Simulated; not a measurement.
**GaH₅O₃S: one molecule under many settings**

Aim: run GaH₅O₃S under a spread of inputs, and see what each costs and gives.

Method: the settings change from run to run; program: unnamed code, Gaussian basis.

## Step 1: The relaxed structure

An earlier PBE0-D4 in a triple-zeta def2 set relaxation fixed the geometry.

SMILES `[OH][Ga-]([OH])([OH])[SH2+]`, 10 atoms, charge 0, spin multiplicity 1.

Atoms are counted from 1 here; the program's logs count them from 0.

Bond lengths: O1–Ga2 1.802 Å, O1–H6 0.959 Å, Ga2–O3 1.798 Å, Ga2–O4 1.792 Å, Ga2–S5 2.607 Å, O3–H7 0.959 Å, O4–H8 0.959 Å, S5–H9 1.345 Å, S5–H10 1.344 Å. Angles: Ga2–O1–H6 112.3°, O1–Ga2–O3 117.7°, O1–Ga2–O4 118.8°, O1–Ga2–S5 94.5°, O3–Ga2–O4 119.0°, O3–Ga2–S5 95.5°, O4–Ga2–S5 101.3°, Ga2–O3–H7 112.6°, Ga2–O4–H8 112.4°, Ga2–S5–H9 90.5°, Ga2–S5–H10 90.0°, H9–S5–H10 92.8°.

## Step 2: r2SCANh/aug-cc-pVDZ

Set apart from the defaults: D3(BJ) with three-body dispersion.

Input file in.yaml:

```yaml
crystal:
  periodic: [false, false, false]
  atoms:
    - {symbol: O, position_ang: [-1.774228, 0.121249, 0.058773]}
    - {symbol: Ga, position_ang: [-0.111656, -0.573890, 0.083789]}
    - {symbol: O, position_ang: [0.777936, -0.554859, 1.646326]}
    - {symbol: O, position_ang: [0.335460, -1.789851, -1.154303]}
    - {symbol: S, position_ang: [1.021063, 1.569335, -0.874414]}
    - {symbol: H, position_ang: [-2.121934, 0.264677, 0.941283]}
    - {symbol: H, position_ang: [1.400698, -1.280231, 1.725118]}
    - {symbol: H, position_ang: [-0.396876, -2.008672, -1.733870]}
    - {symbol: H, position_ang: [-0.183938, 2.137204, -1.059907]}
    - {symbol: H, position_ang: [1.136672, 2.063836, 0.370205]}
basis:
  gaussian: {orbitals: aug-cc-pVDZ}
hamiltonian: {xc: {name: r2SCANh}, dispersion: d3bjatm}
output: {forces: true}
```

Run with:

```bash
$ dft run in.yaml --threads 4 --pin off --events-out ev --progress --plain --max-ram 10444MiB
```

The program printed (excerpt; [...] marks lines left out):

```text
Functional definition: r2SCANh
  name "r2SCANh"
  cite "Bursch, Neugebauer, Ehlert & Grimme, J. Chem. Phys. 156, 134105 (2022) doi:10.1063/5.0086040"
  cite "Furness, Kaplan, Ning, Perdew & Sun, J. Phys. Chem. Lett. 11, 8208 (2020) doi:10.1021/acs.jpclett.0c02405"
  cite "Furness, Kaplan, Ning, Perdew & Sun, J. Phys. Chem. Lett. 11, 9248 (2020) doi:10.1021/acs.jpclett.0c03077"
  parent r2scan
[...]
1764 factors; integrals over basis functions are off by at most 1.1e-3 eV
[...]
mean field -69434.29002818 eV, -2551.6630942835 hartree, gradient 3.4e-5 eV, S^2 0.000000; 0 other end points of the search recorded, 0 dependent functions left out
[...]
reference -69434.29005140 eV, -2551.6630951368 hartree; 38, 38 occupied and 139, 139 virtual orbitals, 1764 factors
Total energy: -69434.35150028 eV, -2551.6653533416 hartree
Atom 0 at    -1.774228     0.121249     0.058773 Å, force    -0.117388     0.059838    -0.106218 eV/Å
Atom 1 at    -0.111656    -0.573890     0.083789 Å, force     0.024275     0.048425    -0.024843 eV/Å
Atom 2 at     0.777936    -0.554859     1.646326 Å, force     0.022047     0.091850     0.145950 eV/Å
Atom 3 at     0.335460    -1.789851    -1.154303 Å, force     0.133103    -0.101712    -0.066624 eV/Å
Atom 4 at     1.021063     1.569335    -0.874414 Å, force     0.248145    -0.231648    -0.245553 eV/Å
Atom 5 at    -2.121934     0.264677     0.941283 Å, force    -0.055385     0.023452     0.110304 eV/Å
Atom 6 at     1.400698    -1.280231     1.725118 Å, force     0.080328    -0.089089     0.019521 eV/Å
Atom 7 at    -0.396876    -2.008672    -1.733870 Å, force    -0.084988    -0.035182    -0.076896 eV/Å
Atom 8 at    -0.183938     2.137204    -1.059907 Å, force    -0.260449     0.125734    -0.031216 eV/Å
Atom 9 at     1.136672     2.063836     0.370205 Å, force     0.010311     0.108331     0.275575 eV/Å
Dipole moment:     0.047546     0.484628    -0.029610 e Å
```

It took 7.5 s on 4 threads of Arm Neoverse V2, shared host; peak memory 0.64 GiB.

Largest force 0.419 eV/Å, dipole 2.34 D.

## Step 3: r2SCAN0/def2-TZVPD

Options: D4 dispersion.

in.yaml, as its differences from that of step 2:

```diff
@@ -14,4 +14,4 @@
 basis:
-  gaussian: {orbitals: aug-cc-pVDZ}
-hamiltonian: {xc: {name: r2SCANh}, dispersion: d3bjatm}
+  gaussian: {orbitals: def2-TZVPD}
+hamiltonian: {xc: {name: r2SCAN0}, dispersion: d4}
 output: {forces: true}
```

Same command.

The program printed (excerpt; [...] marks lines left out):

```text
Functional definition: r2SCAN0
  name "r2SCAN0"
  cite "Bursch, Neugebauer, Ehlert & Grimme, J. Chem. Phys. 156, 134105 (2022) doi:10.1063/5.0086040"
  cite "Furness, Kaplan, Ning, Perdew & Sun, J. Phys. Chem. Lett. 11, 8208 (2020) doi:10.1021/acs.jpclett.0c02405"
  cite "Furness, Kaplan, Ning, Perdew & Sun, J. Phys. Chem. Lett. 11, 9248 (2020) doi:10.1021/acs.jpclett.0c03077"
  parent r2scan
[...]
1546 factors; their error is unknown
[...]
mean field -69436.29645672 eV, -2551.7368291723 hartree, gradient 4.5e-5 eV, S^2 0.000000; 0 other end points of the search recorded, 0 dependent functions left out
[...]
reference -69436.29647821 eV, -2551.7368299619 hartree; 38, 38 occupied and 227, 227 virtual orbitals, 1546 factors
Total energy: -69436.36352683 eV, -2551.7392939535 hartree
Atom 0 at    -1.774228     0.121249     0.058773 Å, force     0.177344    -0.088108     0.236402 eV/Å
Atom 1 at    -0.111656    -0.573890     0.083789 Å, force     0.010850     0.030261    -0.007705 eV/Å
Atom 2 at     0.777936    -0.554859     1.646326 Å, force     0.013341    -0.197683    -0.229363 eV/Å
Atom 3 at     0.335460    -1.789851    -1.154303 Å, force    -0.268645     0.136796     0.056745 eV/Å
Atom 4 at     1.021063     1.569335    -0.874414 Å, force    -0.148243     0.048776     0.137456 eV/Å
Atom 5 at    -2.121934     0.264677     0.941283 Å, force     0.046849    -0.020138    -0.207678 eV/Å
Atom 6 at     1.400698    -1.280231     1.725118 Å, force    -0.131456     0.169630     0.013401 eV/Å
Atom 7 at    -0.396876    -2.008672    -1.733870 Å, force     0.183347     0.025356     0.113903 eV/Å
Atom 8 at    -0.183938     2.137204    -1.059907 Å, force     0.134470    -0.055363     0.018705 eV/Å
Atom 9 at     1.136672     2.063836     0.370205 Å, force    -0.017857    -0.049527    -0.131865 eV/Å
Dipole moment:     0.053732     0.483666    -0.035809 e Å
```

Wall time 9.5 s (4 threads of Arm Neoverse V2, shared host); peak memory 0.99 GiB.

Largest force 0.308 eV/Å, dipole 2.34 D.

## Step 4: HSE06/cc-pVDZ

Options: D3(BJ) with three-body dispersion, relativity set to scalar.

in.yaml, as its differences from that of step 3:

```diff
@@ -14,4 +14,4 @@
 basis:
-  gaussian: {orbitals: def2-TZVPD}
-hamiltonian: {xc: {name: r2SCAN0}, dispersion: d4}
+  gaussian: {orbitals: cc-pVDZ}
+hamiltonian: {xc: {name: HSE06}, dispersion: d3bjatm, pseudopotentials: {relativity: scalar}}
 output: {forces: true}
```

Same command.

The program printed (excerpt; [...] marks lines left out):

```text
Functional definition: HSE06
  name "HSE06"
  cite "Heyd, Scuseria & Ernzerhof, J. Chem. Phys. 118, 8207 (2003) doi:10.1063/1.1564060"
  cite "Krukau, Vydrov, Izmaylov & Scuseria, J. Chem. Phys. 125, 224106 (2006) doi:10.1063/1.2404663"
  cite "Heyd & Scuseria, J. Chem. Phys. 120, 7274 (2004) doi:10.1063/1.1668634"
  cite "Ernzerhof & Perdew, J. Chem. Phys. 109, 3313 (1998) doi:10.1063/1.476928"
  cite "Perdew, Burke & Ernzerhof, Phys. Rev. Lett. 77, 3865 (1996) doi:10.1103/PhysRevLett.77.3865"
  parent pbe
[...]
  # The whole range is PBE's own exchange, as in plane waves. The composition of these papers is wPBEh.
[...]
1116 factors; integrals over basis functions are off by at most 1.4e-3 eV
97 factors; integrals over basis functions are off by at most 3.0e-7 eV
[...]
Relativity: scalar
Atom 0 at    -1.774228     0.121249     0.058773 Å, force    -0.027587     0.060709    -0.366623 eV/Å
Atom 1 at    -0.111656    -0.573890     0.083789 Å, force    -0.043811    -0.092671     0.053918 eV/Å
Atom 2 at     0.777936    -0.554859     1.646326 Å, force    -0.150176     0.308977     0.135519 eV/Å
Atom 3 at     0.335460    -1.789851    -1.154303 Å, force     0.337199    -0.069580     0.065942 eV/Å
Atom 4 at     1.021063     1.569335    -0.874414 Å, force     0.265969    -0.170398    -0.263778 eV/Å
Atom 5 at    -2.121934     0.264677     0.941283 Å, force    -0.038836     0.016560     0.303919 eV/Å
Atom 6 at     1.400698    -1.280231     1.725118 Å, force     0.174706    -0.242665    -0.052001 eV/Å
Atom 7 at    -0.396876    -2.008672    -1.733870 Å, force    -0.264240    -0.014609    -0.139329 eV/Å
Atom 8 at    -0.183938     2.137204    -1.059907 Å, force    -0.293960     0.103217    -0.027855 eV/Å
Atom 9 at     1.136672     2.063836     0.370205 Å, force     0.040737     0.100459     0.290287 eV/Å
Dipole moment:     0.018650     0.481256    -0.002312 e Å
```

Run time: 2.4 s. Hardware: 4 threads of Arm Neoverse V2, shared host; peak memory 0.28 GiB.

Largest force 0.412 eV/Å, dipole 2.31 D.

## Step 5: wB97/aug-pcseg-2

This run has the search for lower states set to full.

in.yaml, as its differences from that of step 4:

```diff
@@ -14,4 +14,5 @@
 basis:
-  gaussian: {orbitals: cc-pVDZ}
-hamiltonian: {xc: {name: HSE06}, dispersion: d3bjatm, pseudopotentials: {relativity: scalar}}
+  gaussian: {orbitals: aug-pcseg-2}
+hamiltonian: {xc: {name: wB97}}
+scf: {lower_state_search: full}
 output: {forces: true}
```

Same command.

The program printed (excerpt; [...] marks lines left out):

```text
Functional definition: wB97
  name "wB97"
  cite "Chai & Head-Gordon, J. Chem. Phys. 128, 084106 (2008) doi:10.1063/1.2834918"
  cite "Becke, J. Chem. Phys. 107, 8554 (1997) doi:10.1063/1.475007"
[...]
  # The coefficients of nought are those of the uniform gas.
[...]
      + integral(e_c_pw_opposite_spin*poly(b97_u_opposite, 1, cos1, cos2, cos3, cos4))
1668 factors; their error is unknown
846 factors; integrals over basis functions are off by at most 3.0e-5 eV
[...]
mean field -69446.55463710 eV, -2552.1138103482 hartree, gradient 2.7e-5 eV, S^2 0.000000; 0 other end points of the search recorded, 0 dependent functions left out
[...]
reference -69446.55461557 eV, -2552.1138095570 hartree; 38, 38 occupied and 324, 324 virtual orbitals, 1668 factors
Total energy: -69446.55461557 eV, -2552.1138095570 hartree
Atom 0 at    -1.774228     0.121249     0.058773 Å, force    -0.003581    -0.004352     0.169824 eV/Å
Atom 1 at    -0.111656    -0.573890     0.083789 Å, force     0.031672     0.013272    -0.029758 eV/Å
Atom 2 at     0.777936    -0.554859     1.646326 Å, force     0.077329    -0.141767    -0.033582 eV/Å
Atom 3 at     0.335460    -1.789851    -1.154303 Å, force    -0.158679    -0.008199    -0.055021 eV/Å
Atom 4 at     1.021063     1.569335    -0.874414 Å, force    -0.160256     0.180877     0.145323 eV/Å
Atom 5 at    -2.121934     0.264677     0.941283 Å, force    -0.029496     0.008280    -0.121980 eV/Å
Atom 6 at     1.400698    -1.280231     1.725118 Å, force    -0.050565     0.098360     0.059663 eV/Å
Atom 7 at    -0.396876    -2.008672    -1.733870 Å, force     0.120573    -0.026459     0.026825 eV/Å
Atom 8 at    -0.183938     2.137204    -1.059907 Å, force     0.165462    -0.062653    -0.001644 eV/Å
Atom 9 at     1.136672     2.063836     0.370205 Å, force     0.007540    -0.057359    -0.159649 eV/Å
Dipole moment:     0.044807     0.473353    -0.027833 e Å
```

It took 19 s on 4 threads of Arm Neoverse V2, shared host; peak memory 1.4 GiB.

Largest force 0.282 eV/Å, dipole 2.29 D.

## Step 6: HSE06/def2-TZVPP

Options: charge +1, multiplicity 2, atoms shaken by 0.08 Å, a point charge of 2.00 e beside it, D3(BJ) with three-body dispersion.

Input file in.yaml:

```yaml
crystal:
  periodic: [false, false, false]
  atoms:
    - {symbol: O, position_ang: [-1.876005, 0.016533, -0.044988]}
    - {symbol: Ga, position_ang: [-0.160113, -0.575300, 0.290748]}
    - {symbol: O, position_ang: [0.842117, -0.563824, 1.724974]}
    - {symbol: O, position_ang: [0.329565, -1.884636, -1.235860]}
    - {symbol: S, position_ang: [1.074821, 1.586202, -1.003500]}
    - {symbol: H, position_ang: [-2.194169, 0.281999, 0.984881]}
    - {symbol: H, position_ang: [1.497896, -1.408017, 1.758633]}
    - {symbol: H, position_ang: [-0.388801, -1.929663, -1.615195]}
    - {symbol: H, position_ang: [-0.345901, 2.210043, -0.987806]}
    - {symbol: H, position_ang: [1.116891, 1.997900, 0.349831]}
basis:
  gaussian: {orbitals: def2-TZVPP, point_charges: [{charge: 2.00, position_ang: [5.449, -0.071, -0.261]}]}
total_charge: 1
magnetization: {spin_polarized: true, initial_magnetization: 1}
hamiltonian: {xc: {name: HSE06}, dispersion: d3bjatm}
output: {forces: true}
```

Launched as before.

The program printed:

```text
Functional definition: HSE06
  name "HSE06"
  cite "Heyd, Scuseria & Ernzerhof, J. Chem. Phys. 118, 8207 (2003) doi:10.1063/1.1564060"
  cite "Krukau, Vydrov, Izmaylov & Scuseria, J. Chem. Phys. 125, 224106 (2006) doi:10.1063/1.2404663"
  cite "Heyd & Scuseria, J. Chem. Phys. 120, 7274 (2004) doi:10.1063/1.1668634"
  cite "Ernzerhof & Perdew, J. Chem. Phys. 109, 3313 (1998) doi:10.1063/1.476928"
  cite "Perdew, Burke & Ernzerhof, Phys. Rev. Lett. 77, 3865 (1996) doi:10.1103/PhysRevLett.77.3865"
  parent pbe
  parameter a = 0.25
  parameter omega = 0.11/bohr
  # The whole range is PBE's own exchange, as in plane waves. The composition of these papers is wPBEh.
  exchange = pbe_x - a*pbe_x_sr(omega) + a*exact_x_sr(omega)
  correlation = pbe_c
1476 factors; their error is unknown
119 factors; integrals over basis functions are off by at most 4.7e-7 eV
mean field evaluation 1: about -69376.3963 eV, gradient 9.2e1 eV
mean field evaluation 2: about -69048.5383 eV, gradient 2.2e2 eV
mean field evaluation 4: about -69394.7504 eV, gradient 5.3e1 eV
mean field evaluation 8: about -69406.3365 eV, gradient 8.9e0 eV
mean field evaluation 16: about -69406.9194 eV, gradient 1.1e-1 eV
mean field evaluation 32: about -69406.9207 eV, gradient 2.0e-5 eV
mean field evaluation 64: about -69405.6200 eV, gradient 1.3e1 eV
mean field -69406.94774466 eV, -2550.6582838974 hartree, gradient 3.1e-6 eV, S^2 0.759439; 14 other end points of the search recorded, 0 dependent functions left out
the calculation of the forces begins
reference -69406.94778612 eV, -2550.6582854208 hartree; 38, 37 occupied and 215, 216 virtual orbitals, 1476 factors
Total energy: -69407.09167915 eV, -2550.6635733924 hartree
Atom 0 at    -1.876005     0.016533    -0.044988 Å, force     0.763634     0.664462     4.556728 eV/Å
Atom 1 at    -0.160113    -0.575300     0.290748 Å, force    -1.516815     0.170798    -1.219929 eV/Å
Atom 2 at     0.842117    -0.563824     1.724974 Å, force     3.108959    -3.188109    -0.022422 eV/Å
Atom 3 at     0.329565    -1.884636    -1.235860 Å, force    11.956661     2.072791     7.632759 eV/Å
Atom 4 at     1.074821     1.586202    -1.003500 Å, force    -3.518724     1.274248     1.841904 eV/Å
Atom 5 at    -2.194169     0.281999     0.984881 Å, force     0.670935    -1.020837    -4.138912 eV/Å
Atom 6 at     1.497896    -1.408017     1.758633 Å, force    -2.667298     2.942583     0.196316 eV/Å
Atom 7 at    -0.388801    -1.929663    -1.615195 Å, force   -12.368360    -1.329817    -7.099630 eV/Å
Atom 8 at    -0.345901     2.210043    -0.987806 Å, force     2.652771    -1.194161    -0.480653 eV/Å
Atom 9 at     1.116891     1.997900     0.349831 Å, force     0.252334    -0.372151    -1.236607 eV/Å
Dipole moment:    -0.522600     0.217904    -0.134372 e Å
```

Run time: 55 s. Hardware: 4 threads of Arm Neoverse V2, shared host; peak memory 1.5 GiB.

Largest force 14.336 eV/Å, ⟨S²⟩ 0.759.

[end of part 1 of 2]
